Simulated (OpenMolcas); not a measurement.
# Ir³⁺ among point charges: CASSCF and CASPT2 levels and susceptibility

How does a field of 2 point charges split the states of Ir³⁺, and what χT follows?

Method: state-averaged CASSCF and CASPT2, spin-orbit coupling by RASSI with atomic mean-field integrals. Code: OpenMolcas 26.06.

### Step 1. Starting point

```
Species                           : Ir³⁺ (iridium, Z = 77, 74 electrons)
Basis                             : ANO-RCC-VTZP [8s7p5d3f1g], 84 functions
Scalar Hamiltonian                : DKH2, point nucleus
Inactive shells                   : 1s 2s 2p 3s 3p 3d 4s 4p 4d 4f 5s 5p
Active space                      : 6 electrons in 5 orbitals (5d)
Some configurations of this space : 5d6
Orbitals                          : optimised for each spin and parity, averaged over all roots
```

Outer shells as boxes (Hund's rule):

5d6
```
5d [↑↓][↑ ][↑ ][↑ ][↑ ]
```

The ion sits among 2 point charges of -1 e arranged as a linear pair (D∞h), 1.94 Å from the ion.

Each step is its own input file, run in one work folder so that later steps find the files of earlier ones. Labels, J, g values, rates, χT and fits are worked out afterwards by a script from the matrices that RASSI stores. The input lists half of the charges; inversion (Group=XYZ) makes the rest.

### Step 2. Basis and integrals

Input file a.inp:

```
&GATEWAY
Coord
1

Ir 0.0 0.0 0.0
Basis=ANO-RCC-VTZP
Group=XYZ
NoMove
AngMom=0.0 0.0 0.0
AMFI
XField
1 Angstrom 0
0.000000 0.000000 1.940000 -1.000000
&SEWARD
```

Command:

```console
$ OMP_NUM_THREADS=1 MOLCAS_MEM=1689 MOLCAS_PROJECT=a pymolcas a.inp > a.log
```

Standard output:

```text
Basis set label: IR.ANO-RCC...8S7P5D3F1G.

      Electronic valence basis set:
      ------------------
      Associated Effective Charge  77.000000 au
      Associated Actual Charge     77.000000 au
      Nuclear Model: Point charge

      Shell  nPrim  nBasis  Cartesian Spherical Contaminant
         s      24       8        X
         p      21       7        X
         d      15       5                 X
         f      11       3                 X
         g       4       1                 X
                  Relativistic Douglas-Kroll-Hess integrals:
                    - DKH order of Hamiltonian: 2
                    - DKH order of Properties : 0
                  Atomic mean-field integrals
```

### Step 3. CASSCF: quintets of even parity, 5 roots

Input file a.inp:

```
&RASSCF
FileOrb=start.orb
Symmetry=1
Spin=5
nActEl=6 0 0
Inactive=15 19
Ras2=5 0
CIRoot=5 5 1
SDav=5
CIMx=300
Iter=120 100
PrWF=0.3
OrbListing=Nothing
MaxOrb=0
>>> COPY $Project.JobIph JOB001
```

start.orb holds the contracted functions of the basis, ordered by shell, or the orbitals of the step before.

Standard output, shortened:

```text
[...]
      Number of active orbitals                  5
[...]
      Spin quantum number                      2.0
[...]
      Active orbitals                            5   0
[...]
      Number of CSFs                             5
      Number of root(s) required                 5
[...]
      Convergence after 10 iterations
[...]
      Natural orbitals and occupation numbers for root  1
      sym 1:   1.000000   2.000000   1.000000   1.000000   1.000000
      Natural orbitals and occupation numbers for root  2
      sym 1:   2.000000   1.000000   1.000000   1.000000   1.000000
      Natural orbitals and occupation numbers for root  3
      sym 1:   1.000000   1.000000   1.000000   2.000000   1.000000
::    RASSCF root number  1 Total energy: -17810.45510064
::    RASSCF root number  2 Total energy: -17810.45510064
::    RASSCF root number  3 Total energy: -17810.42866988
::    RASSCF root number  4 Total energy: -17810.42866988
::    RASSCF root number  5 Total energy: -17810.41195332
```

### Step 4. Reference wave functions, triplets of even parity, 45 roots

Input file a.inp:

```
&RASSCF
FileOrb=start.orb
Symmetry=1
Spin=3
nActEl=6 0 0
Inactive=15 19
Ras2=5 0
CIRoot=45 45 1
SDav=45
CIMx=300
Iter=120 100
PrWF=0.3
OrbListing=Nothing
MaxOrb=0
>>> COPY $Project.JobIph JOB002
```

Standard output, shortened:

```text
[...]
      Number of active orbitals                  5
[...]
      Spin quantum number                      1.0
[...]
      Active orbitals                            5   0
[...]
      Number of CSFs                            45
      Number of root(s) required                45
[...]
      Convergence after  7 iterations
[...]
      Natural orbitals and occupation numbers for root  1
      sym 1:   1.449065   1.449065   0.170279   1.465795   1.465795
      Natural orbitals and occupation numbers for root  2
      sym 1:   1.449065   1.449065   0.170279   1.465795   1.465795
      Natural orbitals and occupation numbers for root  3
      sym 1:   1.568998   1.568998   0.431422   1.215291   1.215291
::    RASSCF root number  1 Total energy: -17810.38297859
::    RASSCF root number  2 Total energy: -17810.38297859
::    RASSCF root number  3 Total energy: -17810.38237454
[...]
::    RASSCF root number 27 Total energy: -17810.32324232
::    RASSCF root number 28 Total energy: -17810.32324232
::    RASSCF root number 29 Total energy: -17810.32264877
::    RASSCF root number 30 Total energy: -17810.32264877
```

### Step 5. CASSCF: singlets of even parity, 50 roots

Input file a.inp:

```
&RASSCF
FileOrb=start.orb
Symmetry=1
Spin=1
nActEl=6 0 0
Inactive=15 19
Ras2=5 0
CIRoot=50 50 1
SDav=50
CIMx=300
Iter=120 100
PrWF=0.3
OrbListing=Nothing
MaxOrb=0
>>> COPY $Project.JobIph JOB003
```

Command:

```console
$ OMP_NUM_THREADS=1 MOLCAS_MEM=1689 MOLCAS_PROJECT=a pymolcas a.inp > a.log
```

Standard output, shortened:

```text
[...]
      Number of active orbitals                  5
[...]
      Spin quantum number                      0.0
[...]
      Active orbitals                            5   0
[...]
      Number of CSFs                            50
      Number of root(s) required                50
[...]
      Convergence after  7 iterations
[...]
      Natural orbitals and occupation numbers for root  1
      sym 1:   1.531266   1.531266   0.445374   1.246047   1.246047
      Natural orbitals and occupation numbers for root  2
      sym 1:   1.503413   1.505745   0.569498   1.165411   1.255932
      Natural orbitals and occupation numbers for root  3
      sym 1:   1.503413   1.505745   0.569498   1.255932   1.165411
::    RASSCF root number  1 Total energy: -17810.34232862
::    RASSCF root number  2 Total energy: -17810.33901426
::    RASSCF root number  3 Total energy: -17810.33901426
[...]
::    RASSCF root number 27 Total energy: -17810.28618777
::    RASSCF root number 28 Total energy: -17810.27210502
::    RASSCF root number 29 Total energy: -17810.26517774
::    RASSCF root number 30 Total energy: -17810.26183820
```

### Step 6. RASSI: spin-orbit coupling between the states

Input file a.inp:

```
&RASSI
NrOfJobIphs=3 5 45 50
1 2 3 4 5
1 2 3 4 5 6 7 8 9 10 11 12 13 14 15 16 17 18 19 20 21 22 23 24 25 26 27
28 29 30 31 32 33 34 35 36 37 38 39 40 41 42 43 44 45
1 2 3 4 5 6 7 8 9 10 11 12 13 14 15 16 17 18 19 20 21 22 23 24 25 26 27
28 29 30 31 32 33 34 35 36 37 38 39 40 41 42 43 44 45 46 47 48 49 50
IphNames
JOB001
JOB002
JOB003
EJob
SpinOrbit
DIPRint=1.0
SOCoupling=1000.0
Subsets=2
Property=9
'ANGMOM' 1 'ANGMOM' 2 'ANGMOM' 3 'MLTPL  1' 1 'MLTPL  1' 2 'MLTPL  1' 3
'AMFI' 1 'AMFI' 2 'AMFI' 3
SOProperty=3
'ANGMOM' 1 'ANGMOM' 2 'ANGMOM' 3
```

Command:

```console
$ OMP_NUM_THREADS=1 MOLCAS_MEM=1689 MOLCAS_PROJECT=a pymolcas a.inp > a.log
```

Standard output:

```text
SPIN-FREE ENERGIES:
  (Shifted by EMIN (a.u.) =     -17810.4551006379)

 SF State       Relative EMIN(au)   Rel lowest level(eV)    D:o, cm**(-1)      L_eff

     1             0.0000000000        0.0000000000              0.0000         2.0
     2             0.0000000000        0.0000000000              0.0000         2.0
     3             0.0264307613        0.7192176551           5800.8816         2.0
     4             0.0264307613        0.7192176551           5800.8816         2.0
     5             0.0431473186        1.1740983520           9469.7418         2.0
     6             0.0721220458        1.9625408438          15828.9594         4.0
     7             0.0721220458        1.9625408438          15828.9594         4.0
     8             0.0727260973        1.9789779234          15961.5334         4.0
     9             0.0786025354        2.1388839500          17251.2625         4.6
    10             0.0786025354        2.1388839500          17251.2625         4.6
    11             0.0816004446        2.2204612169          17909.2275         4.5
    12             0.0816004446        2.2204612169          17909.2275         4.5
    13             0.0898032608        2.4436712167          19709.5376         4.5
    14             0.0898032608        2.4436712167          19709.5376         4.5
    15             0.0926190666        2.5202931959          20327.5355         2.6
    16             0.0974618723        2.6520726508          21390.4085         2.3
    17             0.0974618723        2.6520726508          21390.4085         2.3
    18             0.1094179448        2.9774139590          24014.4631         3.5
    19             0.1094179448        2.9774139590          24014.4631         3.5
    20             0.1109341736        3.0186726452          24347.2369         4.3
    21             0.1109341736        3.0186726452          24347.2369         4.3
    22             0.1111601178        3.0248208995          24396.8259         3.2
    23             0.1126214548        3.0645859068          24717.5523         3.3
    51             0.1127720215        3.0686830352          24750.5979         5.1
    25             0.1130356984        3.0758580475          24808.4682         5.0
    24             0.1130356984        3.0758580475          24808.4682         5.0
    27             0.1154264286        3.1409131327          25333.1729         3.2
    26             0.1154264286        3.1409131327          25333.1729         3.2
    52             0.1160863761        3.1588712189          25478.0146         5.2
    53             0.1160863761        3.1588712189          25478.0146         5.2
    54             0.1217648427        3.3133901649          26724.2940         5.6
    55             0.1217648427        3.3133901649          26724.2940         5.6
    28             0.1218548262        3.3158387430          26744.0431         3.8
    29             0.1218548262        3.3158387430          26744.0431         3.8
    30             0.1243760299        3.3844441902          27297.3833         3.1
    31             0.1243760299        3.3844441902          27297.3833         3.1
    56             0.1273010493        3.4640380224          27939.3509         5.8
    57             0.1273010493        3.4640380224          27939.3509         5.8
    33             0.1318583226        3.5880477457          28939.5567         3.8
    32             0.1318583226        3.5880477457          28939.5567         3.8
Eigenvalues of complex Hamiltonian:
   -----------------------------------
  (Shifted by EMIN (a.u.) =     -17810.4551006379)

 SO State       Relative EMIN(au)   Rel lowest level(eV)    D:o, cm**(-1)     J-value

     1            -0.0347244352        0.0000000000              0.0000         1.6
     2            -0.0347244352        0.0000000000              0.0000         1.6
     3            -0.0260419652        0.2362620449           1905.5819         2.7
     4            -0.0260419652        0.2362620449           1905.5819         2.7
     5            -0.0185223432        0.4408813828           3555.9482         3.2
     6            -0.0185223432        0.4408813829           3555.9482         3.2
     7            -0.0126117100        0.6017179048           4853.1822         3.2
     8            -0.0126117100        0.6017179047           4853.1822         3.2
     9            -0.0103664441        0.6628147040           5345.9611         3.0
    10             0.0011022434        0.9748935899           7863.0471         2.1
    11             0.0054910892        1.0943201666           8826.2874         3.0
    12             0.0070055585        1.1355309749           9158.6750         2.8
    13             0.0070055584        1.1355309748           9158.6750         2.8
    14             0.0083992624        1.1734555925           9464.5576         2.3
    15             0.0083992624        1.1734555925           9464.5576         2.3
    16             0.0101001856        1.2197400697           9837.8671         1.6
    17             0.0101001856        1.2197400697           9837.8671         1.6
    18             0.0163224694        1.3890570380          11203.5006         2.4
    19             0.0163224694        1.3890570380          11203.5006         2.4
    20             0.0233748095        1.5809609880          12751.3103         2.2
    21             0.0320432426        1.8168410700          14653.8115         1.8
    22             0.0320432426        1.8168410701          14653.8115         1.8
    23             0.0333750874        1.8530824109          14946.1176         1.4
    24             0.0379231840        1.9768424265          15944.3094         1.5
    25             0.0379231840        1.9768424267          15944.3094         1.5
    26             0.0392062545        2.0117565520          16225.9109         2.1
    27             0.0392062545        2.0117565520          16225.9109         2.1
    28             0.0519081837        2.3573936540          19013.6621         3.4
    29             0.0538652142        2.4106471659          19443.1806         3.1
    30             0.0538652142        2.4106471659          19443.1806         3.1
    31             0.0553986802        2.4523749028          19779.7375         3.7
    32             0.0553986802        2.4523749027          19779.7375         3.7
    33             0.0588755426        2.5469851482          20542.8206         4.3
    34             0.0588755426        2.5469851483          20542.8206         4.3
    35             0.0601967740        2.5829376848          20832.7974         4.9
    36             0.0601967739        2.5829376846          20832.7974         4.9
    37             0.0612429274        2.6114049701          21062.4015         3.9
    38             0.0612429274        2.6114049701          21062.4015         3.9
    39             0.0632423869        2.6658130346          21501.2322         5.4
    40             0.0637604480        2.6799101947          21614.9334         4.5
    41             0.0637604480        2.6799101945          21614.9334         4.5
Weights of the five most important spin-orbit-free states for each spin-orbit state.

 SO State  Total energy (au)           Spin-free states, spin, and weights
 -------------------------------------------------------------------------------------------------------
    1        -0.034724       2 2.0  0.4226    1 2.0  0.4226    7 1.0  0.0463    6 1.0  0.0463   20 1.0  0.0186
    2        -0.034724       2 2.0  0.4226    1 2.0  0.4226    7 1.0  0.0463    6 1.0  0.0463   21 1.0  0.0186
    3        -0.026042       2 2.0  0.3761    1 2.0  0.3761    4 2.0  0.0655    3 2.0  0.0655   19 1.0  0.0208
    4        -0.026042       2 2.0  0.3761    1 2.0  0.3761    3 2.0  0.0655    4 2.0  0.0655   18 1.0  0.0208
    5        -0.018522       2 2.0  0.6451    3 2.0  0.0997    4 2.0  0.0997    5 2.0  0.0264   19 1.0  0.0244
    6        -0.018522       1 2.0  0.6451    4 2.0  0.0997    3 2.0  0.0997    5 2.0  0.0264   18 1.0  0.0244
    7        -0.012612       1 2.0  0.2754    2 2.0  0.2754    3 2.0  0.1215    4 2.0  0.1110   17 1.0  0.0594
    8        -0.012612       2 2.0  0.2754    1 2.0  0.2754    4 2.0  0.1215    3 2.0  0.1110   16 1.0  0.0594
    9        -0.010366       1 2.0  0.2195    2 2.0  0.2195    3 2.0  0.1223    4 2.0  0.1223   17 1.0  0.0769
   10         0.001102       1 2.0  0.4022    2 2.0  0.4022   17 1.0  0.0524   16 1.0  0.0524    4 2.0  0.0404
   11         0.005491       5 2.0  0.2826    3 2.0  0.1462    4 2.0  0.1462    1 2.0  0.1095    2 2.0  0.1095
   12         0.007006       5 2.0  0.2318    4 2.0  0.1911    3 2.0  0.1574    1 2.0  0.1301    2 2.0  0.1301
```

Time for these steps: 22 s (1 thread of Arm Neoverse V2, shared host).

States without spin-orbit coupling:

```
 state  degeneracy  E (cm-1)  free-ion L (%)
5Delta           2         0         D (100)
   5Pi           2      5801         D (100)
5Sigma           1      9470         D (100)
  3Phi           2     15829          F (36)
3Sigma           1     15962          H (60)
   3Pi           2     17251          H (79)
3Delta           2     17909          H (65)
3Gamma           2     19710          H (53)
3Sigma           1     20328          P (72)
   3Pi           2     21390          P (38)
3Delta           2     24014          F (63)
  3Phi           2     24347          H (61)
3Sigma           1     24397          F (84)
3Sigma           1     24718          G (61)
1Sigma           1     24751          I (57)
    3H           2     24808         H (100)
   3Pi           2     25333          F (68)
   1Pi           2     25478          I (62)
1Delta           2     26724          I (83)
3Delta           2     26744          G (71)
   3Pi           2     27297          G (57)
  1Phi           2     27939          I (92)
  3Phi           2     28940          G (62)
3Gamma           2     29070          G (53)
```

With spin-orbit coupling:

```
E (cm-1)  Degeneracy  2S+1                g
     0.0           2     5  0.00 0.00 11.67
    1906           2     5   0.00 0.00 8.16
    3556           2     5   0.00 0.00 4.55
    4853           2     5   0.00 0.00 1.12
    5346           1     5                 
    7863           1     5                 
    8826           1     5                 
    9159           2     5   0.00 0.00 2.21
    9465           2     5   0.00 0.00 5.65
    9838           2     5   0.00 0.00 9.40
   11204           2     5   0.00 0.00 4.70
   12751           1     5                 
   14654           2     5   0.00 0.00 7.21
   14946           1     5                 
   15944           2     5   0.00 0.00 3.32
   16226           2     3   0.00 0.00 9.68
   19014           1     3                 
   19443           2     3   0.00 0.00 7.64
   19780           2     3   0.00 0.00 2.47
   20543           2     3   0.00 0.00 5.64
   20833           2     3   0.00 0.00 3.41
   21062           2     3   0.00 0.00 6.57
   21501           1     3                 
   21615           2     3   0.00 0.00 4.44
```

The table of states holds 24 of 58 computed; the rest, higher up, is left out. Principal g values are given for doublets only; a zero marks a field direction without first-order Zeeman splitting.

Powder χT (cm³ K/mol): 4.26 at 2 K, 4.26 at 5 K, 4.27 at 10 K, 4.28 at 20 K, 4.30 at 50 K, 4.34 at 100 K, 4.39 at 150 K, 4.43 at 200 K, 4.47 at 250 K, 4.52 at 300 K.

Orbitals of the lowest block (energies include the constant potential of the surroundings):

```csv
shell,space,energy (hartree),mean occupation,⟨r²⟩ (bohr²)
1s,inactive,-2806.8944,2.000,0.000388
2s,inactive,-497.3441,2.000,0.00633
2p,inactive,-434.2120,6.000,0.00529
3s,inactive,-119.2524,2.000,0.0413
3p,inactive,-100.3471,6.000,0.0421
3d,inactive,-78.5278,10.000,0.0352
4s,inactive,-27.2261,2.000,0.203
4p,inactive,-20.8794,6.000,0.229
4d,inactive,-12.7317,10.000,0.264
4f,inactive,-3.6699,14.000,0.342
5s,inactive,-4.8549,2.000,1.10
5p,inactive,-3.0862,6.000,1.44
5d,RAS2,,6.000,2.75
```

(Part 1 of 2 ends here.)
